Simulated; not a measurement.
# ZnSi (triplet): inputs that go wrong

3 inputs are run for ZnSi (triplet) as typed; the log has to tell whether the result can be used and what must change.

The runs use an electronic-structure code, Gaussian basis; the settings change from run to run.

23 further runs of the same task are left out: 1 for a mislabelled method, 7 that didn't finish, 15 set aside as unsound or not needed.

## (1) The geometry

The geometry is a PBE0/def2-TZVP stationary point (not a proven minimum).

2 atoms, charge 0, spin multiplicity 3.

Atoms are counted from 1 here; the program's logs count them from 0.

Bond lengths: Zn1–Si2 2.393 Å.

Coordinates:

```xyz
2
charge 0, multiplicity 3
Zn    0.0000    0.0000    0.0000
Si    0.0000    0.0000    2.3932
```

## (2) Input 1

Contents of in.yaml:

```yaml
crystal:
  periodic: [false, false, false]
  atoms:
    - {symbol: Zn, position_ang: [0.000000, 0.000000, 0.000000]}
    - {symbol: Si, position_ang: [0.000000, 0.000000, 2.393200]}
basis:
  gaussian: {orbitals: STO-3G}
magnetization: {spin_polarized: false, initial_magnetization: 2}
correlation: {method: fic_mrcisd_q, electrons: outside_noble_gas, active_space: {window: {electrons: 4, orbitals: 4}, states: [{multiplicity: 3, weights: [1, 1]}], root: 2}}
accuracy: high
```

Run with:

```console
> dft run in.yaml --threads 1 --pin off --events-out ev --progress --plain --max-ram 2393MiB
```

Log:

```text
Error: the active space averages no state 2, counted from zero
```

It took 0.03 s on 1 thread of Intel Xeon 6975P-C, shared host.

What is wrong: The run was refused. The root asked for lies beyond the states averaged. To mend it, average more states or name a lower root.

## (3) Input 2

Contents of in.yaml:

```yaml
crystal:
  periodic: [false, false, false]
  atoms:
    - {symbol: Zn, position_ang: [0.000000, 0.000000, 0.000000]}
    - {symbol: Si, position_ang: [0.000000, 0.000000, 2.393200]}
basis:
  gaussian: {orbitals: def2-SVP}
magnetization: {spin_polarized: false, initial_magnetization: 6}
correlation: {method: ccsd, electrons: outside_noble_gas}
scf: {lower_state_search: light}
```

Same command.

Log (excerpt; [...] marks lines left out):

```text
Functional definition: HF
  name "HF"
  cite "Fock, Z. Phys. 61, 126 (1930) doi:10.1007/BF01340294"
  parent pbe
[...]
462 factors; integrals over basis functions are off by at most 9.2e-4 eV
[...]
mean field -56219.18814902 eV, -2066.0170577421 hartree, gradient 6.0e-7 eV, S^2 12.000000; 14 other end points of the search recorded, 0 dependent functions left out
[...]
determinant -56219.18814902 eV, -2066.0170577421 hartree, with singles and doubles -56226.73386137 eV, -2066.2943575564 hartree
determinant -56217.43946826 eV, -2065.9527949094 hartree, with singles and doubles -56224.89378626 eV, -2066.2267360433 hartree
determinant -56215.78054405 eV, -2065.8918305690 hartree, with singles and doubles -56223.41999859 eV, -2066.1725753453 hartree
determinant -56215.60442220 eV, -2065.8853582107 hartree, with singles and doubles -56222.44096099 eV, -2066.1365963771 hartree
determinant -56215.47114742 eV, -2065.8804604529 hartree, with singles and doubles -56222.35034478 eV, -2066.1332662930 hartree
determinant -56215.27224127 eV, -2065.8731507867 hartree, with singles and doubles -56222.12313898 eV, -2066.1249166337 hartree
14 core orbitals not correlated: weight in the atoms' cores, before any rotation towards them, 1.000 or more for the frozen orbitals, at most 0.000 for the correlated occupied ones
reference -56219.18814902 eV, -2066.0170577421 hartree; 11, 5 occupied and 24, 30 virtual orbitals, 462 factors
second order -7.89193802 eV of doubles, -0.02333027 eV of singles
cycle   1  -7.54733030 eV  change   -1.6e-3 eV  update   2.1e-3
[...]
cycle   8  -7.54886793 eV  change    4.7e-6 eV  update   1.3e-5
Total energy: -56226.73701695 eV, -2066.2944735218 hartree
```

Wall time 8 s (1 thread of Intel Xeon 6975P-C, shared host).

**Diagnosis.** The run converged, which proves nothing about the input. Far too many unpaired electrons are asked for. Its energy belongs to the state of multiplicity 7, not to the triplet that was meant. Cure: set initial_magnetization to that of the wanted state.

## (4) Input 3

Contents of in.yaml:

```yaml
crystal:
  periodic: [false, false, false]
  atoms:
    - {symbol: Zn, position_ang: [0.000000, 0.000000, 0.000000]}
    - {symbol: Si, position_ang: [0.000000, 0.000000, 2.393200]}
basis:
  gaussian: {orbitals: def2-SVPD}
magnetization: {spin_polarized: false, initial_magnetization: 6}
hamiltonian: {xc: {name: PBE}}
correlation: {method: ccsd_t, electrons: outside_noble_gas}
output: {forces: true}
```

Same command.

Log (excerpt; [...] marks lines left out):

```text
Functional definition: PBE
  name "PBE"
  cite "Perdew, Burke & Ernzerhof, Phys. Rev. Lett. 77, 3865 (1996) doi:10.1103/PhysRevLett.77.3865"
  parent pbe
[...]
545 factors; integrals over basis functions are off by at most 7.4e-4 eV
[...]
mean field -56263.98216906 eV, -2067.6632076162 hartree, gradient 4.7e-6 eV, S^2 12.000000; 7 other end points of the search recorded, 0 dependent functions left out
14 core orbitals not correlated: weight in the atoms' cores, before any rotation towards them, 1.000 or more for the frozen orbitals, at most 0.000 for the correlated occupied ones
reference -56219.59713177 eV, -2066.0320875810 hartree; 11, 5 occupied and 33, 39 virtual orbitals, 545 factors
second order -8.63995528 eV of doubles, -0.85163279 eV of singles
cycle   1  -7.85532382 eV  change     1.5e0 eV  update   1.4e-1
[...]
cycle  16  -8.57875656 eV  change   -2.8e-6 eV  update   1.1e-6
perturbative correction -0.31065440 eV, -0.0114163386 hartree
[...]
Total energy: -56228.48654273 eV, -2066.3587674083 hartree
Atom 0 at     0.000000     0.000000     0.000000 Å, force     0.000000     0.000000    -2.829529 eV/Å
Atom 1 at     0.000000     0.000000     2.393200 Å, force    -0.000000     0.000000     2.829529 eV/Å
Dipole moment:    -0.000000    -0.000000     0.595857 e Å
```

Run time: 14 s. Hardware: 1 thread of Intel Xeon 6975P-C, shared host.

What is wrong: The run converged, which proves nothing about the input. Far too many unpaired electrons are asked for. Its energy belongs to the state of multiplicity 7, not to the triplet that was meant. To mend it, set initial_magnetization to that of the wanted state.

## (5) Summary

```
input                  level      ended                                               cause    time
    1   MRCISD+Q(4,4)/STO-3G    refused  the root asked for lies beyond the states averaged  0.03 s
    2  CCSD on ROHF/def2-SVP  converged       far too many unpaired electrons are asked for     8 s
    3      CCSD(T)/def2-SVPD  converged       far too many unpaired electrons are asked for    14 s
```

1 refused, 2 converged. The input that converges on a wrong geometry or spin is the dangerous one: no error points at it, so geometry and ⟨S²⟩ have to be checked.
